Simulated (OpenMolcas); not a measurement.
# Pd⁵⁺ among point charges: CASSCF and CASPT2 levels and susceptibility, part 2 of 2

How does a field of 2 point charges split the states of Pd⁵⁺, and what χT follows?

OpenMolcas 26.06; ANO-RCC-VTZP, DKH2, active space 5 electrons in 5 orbitals (4d), orbitals: per spin and parity. Surroundings: 2 point charges of -2 e arranged as a linear pair (D∞h), 2.16 Å from the ion. Earlier steps stand in the parts before.

### Step 7. CASPT2: IPEA 0.25, imaginary shift 0.1 (closed shells correlated: 4s 4p)

Input file a.inp:

```
>>> COPY JOB001 $Project.JobIph
&CASPT2
Multistate=1 1
Frozen=8 6
IPEA=0.25
Imaginary=0.1
MaxIter=60
WThr=0.0 0.3 0.05
PrWF=0.5
NoMix
>>> COPY JOB002 $Project.JobIph
&CASPT2
Multistate=24 1 2 3 4 5 6 7 8 9 10 11 12 13 14 15 16 17 18 19 20 21 22
23 24
NoMult
Frozen=8 6
IPEA=0.25
Imaginary=0.1
MaxIter=60
WThr=0.0 0.3 0.05
PrWF=0.5
NoMix
>>> COPY JOB003 $Project.JobIph
&CASPT2
Multistate=75 1 2 3 4 5 6 7 8 9 10 11 12 13 14 15 16 17 18 19 20 21 22
23 24 25 26 27 28 29 30 31 32 33 34 35 36 37 38 39 40 41 42 43 44 45 46
47 48 49 50 51 52 53 54 55 56 57 58 59 60 61 62 63 64 65 66 67 68 69 70
71 72 73 74 75
NoMult
Frozen=8 6
IPEA=0.25
Imaginary=0.1
MaxIter=60
WThr=0.0 0.3 0.05
PrWF=0.5
NoMix
```

What it wrote:

```text
Orbital specifications:
      -----------------------

      Symmetry species                           1   2
                                                ag  au
      Frozen orbitals                            8   6
      Inactive orbitals                          1   3
      Active orbitals                            5   0
      Secondary orbitals                        22  23
      Deleted orbitals                           0   0
      Number of basis functions                 36  32
Type of calculation                        SS-CASPT2
      Fock operator                              state-specific
      IPEA shift                                 0.25
      Real shift                                 0.00
      Imaginary shift                            0.10
      The input orbitals will be transformed to quasi-canonical
Reference energy:       -5040.8441304087
      E2 (Non-variational):      -0.3562585517
      Shift correction:          -0.0000822730
      E2 (Variational):          -0.3563408247
      Total energy:           -5041.2004712334
      Residual norm:              0.0000001065
      Reference weight:           0.95158
      Contributions to the CASPT2 correlation energy
      Active & Virtual Only:         -0.0659960559
      One Inactive Excited:          -0.1879534566
      Two Inactive Excited:          -0.1023090392
::    CASPT2 Root  1     Total energy:  -5041.20047123
Orbital specifications:
      -----------------------

      Symmetry species                           1   2
                                                ag  au
      Frozen orbitals                            8   6
      Inactive orbitals                          1   3
      Active orbitals                            5   0
      Secondary orbitals                        22  23
      Deleted orbitals                           0   0
      Number of basis functions                 36  32
Type of calculation                        SS-CASPT2
      Fock operator                              state-specific
      IPEA shift                                 0.25
      Real shift                                 0.00
      Imaginary shift                            0.10
      The input orbitals will be transformed to quasi-canonical
Reference energy:       -5040.7097044072
      E2 (Non-variational):      -0.3718891779
      Shift correction:          -0.0000888317
      E2 (Variational):          -0.3719780096
      Total energy:           -5041.0816824168
      Residual norm:              0.0000000372
      Reference weight:           0.94898
      Contributions to the CASPT2 correlation energy
      Active & Virtual Only:         -0.0750527275
      One Inactive Excited:          -0.1934425999
      Two Inactive Excited:          -0.1033938505
Reference energy:       -5040.7097044072
      E2 (Non-variational):      -0.3719106085
      Shift correction:          -0.0000888453
      E2 (Variational):          -0.3719994538
      Total energy:           -5041.0817038610
      Residual norm:              0.0000000372
      Reference weight:           0.94898
      Contributions to the CASPT2 correlation energy
      Active & Virtual Only:         -0.0750542326
      One Inactive Excited:          -0.1934625237
      Two Inactive Excited:          -0.1033938523
::    CASPT2 Root  1     Total energy:  -5041.08168242
::    CASPT2 Root  2     Total energy:  -5041.08170386
::    CASPT2 Root  3     Total energy:  -5041.07766992
::    CASPT2 Root  4     Total energy:  -5041.07766969
::    CASPT2 Root  5     Total energy:  -5041.07137341
::    CASPT2 Root  6     Total energy:  -5041.07137340
::    CASPT2 Root  7     Total energy:  -5041.06636211
::    CASPT2 Root  8     Total energy:  -5041.06702245
::    CASPT2 Root  9     Total energy:  -5041.06725126
::    CASPT2 Root 10     Total energy:  -5041.06925397
::    CASPT2 Root 11     Total energy:  -5041.06925397
::    CASPT2 Root 12     Total energy:  -5041.05227995
::    CASPT2 Root 13     Total energy:  -5041.05228005
::    CASPT2 Root 14     Total energy:  -5041.04543727
::    CASPT2 Root 15     Total energy:  -5041.03941841
::    CASPT2 Root 16     Total energy:  -5041.01863905
::    CASPT2 Root 17     Total energy:  -5041.01863904
::    CASPT2 Root 18     Total energy:  -5040.98120293
::    CASPT2 Root 19     Total energy:  -5040.96955773
::    CASPT2 Root 20     Total energy:  -5040.96955773
::    CASPT2 Root 21     Total energy:  -5040.96861688
::    CASPT2 Root 22     Total energy:  -5040.96861688
::    CASPT2 Root 23     Total energy:  -5040.94900829
::    CASPT2 Root 24     Total energy:  -5040.94900838
Orbital specifications:
      -----------------------

      Symmetry species                           1   2
                                                ag  au
      Frozen orbitals                            8   6
      Inactive orbitals                          1   3
      Active orbitals                            5   0
      Secondary orbitals                        22  23
      Deleted orbitals                           0   0
      Number of basis functions                 36  32
Type of calculation                        SS-CASPT2
      Fock operator                              state-specific
      IPEA shift                                 0.25
      Real shift                                 0.00
      Imaginary shift                            0.10
      The input orbitals will be transformed to quasi-canonical
Reference energy:       -5040.6381099435
      E2 (Non-variational):      -0.3747203125
      Shift correction:          -0.0000897516
      E2 (Variational):          -0.3748100641
      Total energy:           -5041.0129200076
      Residual norm:              0.0000008528
      Reference weight:           0.94843
      Contributions to the CASPT2 correlation energy
      Active & Virtual Only:         -0.0708375310
      One Inactive Excited:          -0.2070338602
      Two Inactive Excited:          -0.0968489213
Reference energy:       -5040.6377328618
      E2 (Non-variational):      -0.3753384853
      Shift correction:          -0.0000904955
      E2 (Variational):          -0.3754289808
      Total energy:           -5041.0131618426
      Residual norm:              0.0000008646
      Reference weight:           0.94820
      Contributions to the CASPT2 correlation energy
      Active & Virtual Only:         -0.0711143621
      One Inactive Excited:          -0.2072872660
      Two Inactive Excited:          -0.0969368572
::    CASPT2 Root  1     Total energy:  -5041.01292001
::    CASPT2 Root  2     Total energy:  -5041.01316184
::    CASPT2 Root  3     Total energy:  -5041.01316184
::    CASPT2 Root  4     Total energy:  -5041.01317716
::    CASPT2 Root  5     Total energy:  -5041.01317613
::    CASPT2 Root  6     Total energy:  -5041.01100764
::    CASPT2 Root  7     Total energy:  -5041.01102575
::    CASPT2 Root  8     Total energy:  -5041.00996362
::    CASPT2 Root  9     Total energy:  -5041.00995945
::    CASPT2 Root 10     Total energy:  -5041.00872201
::    CASPT2 Root 11     Total energy:  -5041.00872199
::    CASPT2 Root 12     Total energy:  -5041.00551219
::    CASPT2 Root 13     Total energy:  -5041.00551219
::    CASPT2 Root 14     Total energy:  -5040.99861356
::    CASPT2 Root 15     Total energy:  -5040.99862470
::    CASPT2 Root 16     Total energy:  -5040.99883114
::    CASPT2 Root 17     Total energy:  -5040.99509514
::    CASPT2 Root 18     Total energy:  -5040.99509514
::    CASPT2 Root 19     Total energy:  -5040.99024955
::    CASPT2 Root 20     Total energy:  -5040.99025007
::    CASPT2 Root 21     Total energy:  -5040.99370935
::    CASPT2 Root 22     Total energy:  -5040.99370935
::    CASPT2 Root 23     Total energy:  -5040.98932901
::    CASPT2 Root 24     Total energy:  -5040.98933388
::    CASPT2 Root 25     Total energy:  -5040.99068218
::    CASPT2 Root 26     Total energy:  -5040.98704465
::    CASPT2 Root 27     Total energy:  -5040.98704438
::    CASPT2 Root 28     Total energy:  -5040.98043835
::    CASPT2 Root 29     Total energy:  -5040.98043183
::    CASPT2 Root 30     Total energy:  -5040.97525696
```

Time for this run: 8.8 s (1 thread, shared host).

SS-CASPT2: lowest energy less the reference's lowest, -0.3563 hartree; reference weights 0.940 to 0.952.

States without spin-orbit coupling:

```csv
state,degeneracy,E (cm-1),free-ion L (%)
6Sigma,1,0,S (100)
4Delta,2,26069,G (76)
4Phi,2,26952,G (91)
4Pi,2,28334,G (94)
4Pi,2,28799,P (54)
4Gamma,2,29264,G (100)
4Sigma,1,29434,G (100)
4Delta,2,32524,D (75)
4Sigma,1,34026,P (100)
4Sigma,1,35347,D (100)
4Pi,2,39908,D (48)
2Gamma,2,41106,I (79)
2Pi,2,41110,I (93)
2Sigma,1,41163,I (93)
2Delta,2,41580,I (95)
2Phi,2,41812,I (91)
2H,2,42084,I (90)
2I,2,42789,I (100)
2Sigma,1,44255,F (78)
2Delta,2,44301,D (41)
2Pi,2,45075,D (52)
2Pi,2,45379,H (36)
2Sigma,1,46043,D (92)
2Phi,2,46138,F (78)
```

With spin-orbit coupling:

```
E (cm-1)  Degeneracy  2S+1                g
       0           2     6   0.00 0.00 9.97
      31           2     6   0.00 0.00 5.98
      46           2     6   1.99 5.99 5.99
   24190           2     4   0.00 0.00 6.36
   24730           2     4   0.00 0.00 9.71
   25490           2     4   0.00 0.00 2.16
   26460           2     4  0.00 0.00 11.92
   26870           2     4   0.00 0.00 8.22
   26910           2     4   0.09 0.09 1.75
   27070           2     4   0.00 0.00 5.44
   27310           2     4   0.00 0.00 6.06
   27490           2     4   0.00 0.00 3.00
   27770           2     4   0.00 0.00 1.12
   27970           2     4   0.00 0.00 7.71
   28170           2     4   0.13 1.06 1.06
   28290           2     4   0.00 0.00 3.78
   28780           2     4   1.01 1.01 3.03
   29170           2     4   0.00 0.00 2.36
   29230           2     4   1.42 2.88 2.88
   29340           2     4  0.00 0.00 13.95
   29490           2     4   1.12 1.36 1.36
   29520           2     4   0.00 0.00 6.14
   29550           2     4   0.00 0.00 5.78
   29560           2     4  0.00 0.00 10.03
```

Powder χT (cm³ K/mol): 3.22 at 2 K, 3.39 at 5 K, 3.65 at 10 K, 4.00 at 20 K, 4.28 at 50 K, 4.33 at 100 K, 4.35 at 150 K, 4.35 at 200 K, 4.35 at 250 K, 4.35 at 300 K.

### Step 8. The methods side by side

A. CASSCF
B. SS-CASPT2, IPEA 0.25, imaginary shift 0.1 (closed shells correlated: 4s 4p)

```csv
method,ground state,first gap with spin-orbit (cm-1),χT at 300 K
A,6Sigma,22.6,4.36
B,6Sigma,30.8,4.35
```

### Step 9. Outcome

What follows sums up all 2 parts.

| quantity | value |
| --- | --- |
| method | SS-CASPT2, IPEA 0.25, imaginary shift 0.1 (closed shells correlated: 4s 4p) |
| spin-free ground state | 6Sigma, 1-fold in its orbital part |
| lowest level | 2-fold, g = 0.00, 0.00, 9.97 |
| next level | 30.8 cm⁻¹ |
| χT at 300 K | 4.35 cm³ K/mol |
| effective moment at 300 K | 5.90 μB |

Cost by method:

```csv
method,time of its own steps,time with the reference
A. CASSCF,16 s,16 s
"B. SS-CASPT2, IPEA 0.25, imaginary shift 0.1, +4s 4p",8.8 s,25 s
```

Times are of one thread on a shared host.

What this shows: The spin-free ground state (6Sigma) comes to 100 % from free-ion S terms and keeps the highest spin of the shell. χT at 300 K is 4.35, against 4.39 cm³ K/mol for the spin alone, as a half-filled shell (L = 0) has no orbital moment. An active space of the d shell alone favours high spin; real ions in strong fields can be low spin. CASPT2 does not keep the components of a term degenerate, and the means are used. The field of point charges can differ much from that of real complexes. With metal d orbitals alone active, the gaps between spin states are rough; where two lie within a few thousand cm-1, their order is open. This is an electrostatic model: the charges have no orbitals.

Of two timed runs behind this, the shorter took 8.8 s of wall time and the longer 16 s, on one thread (processor not recorded).
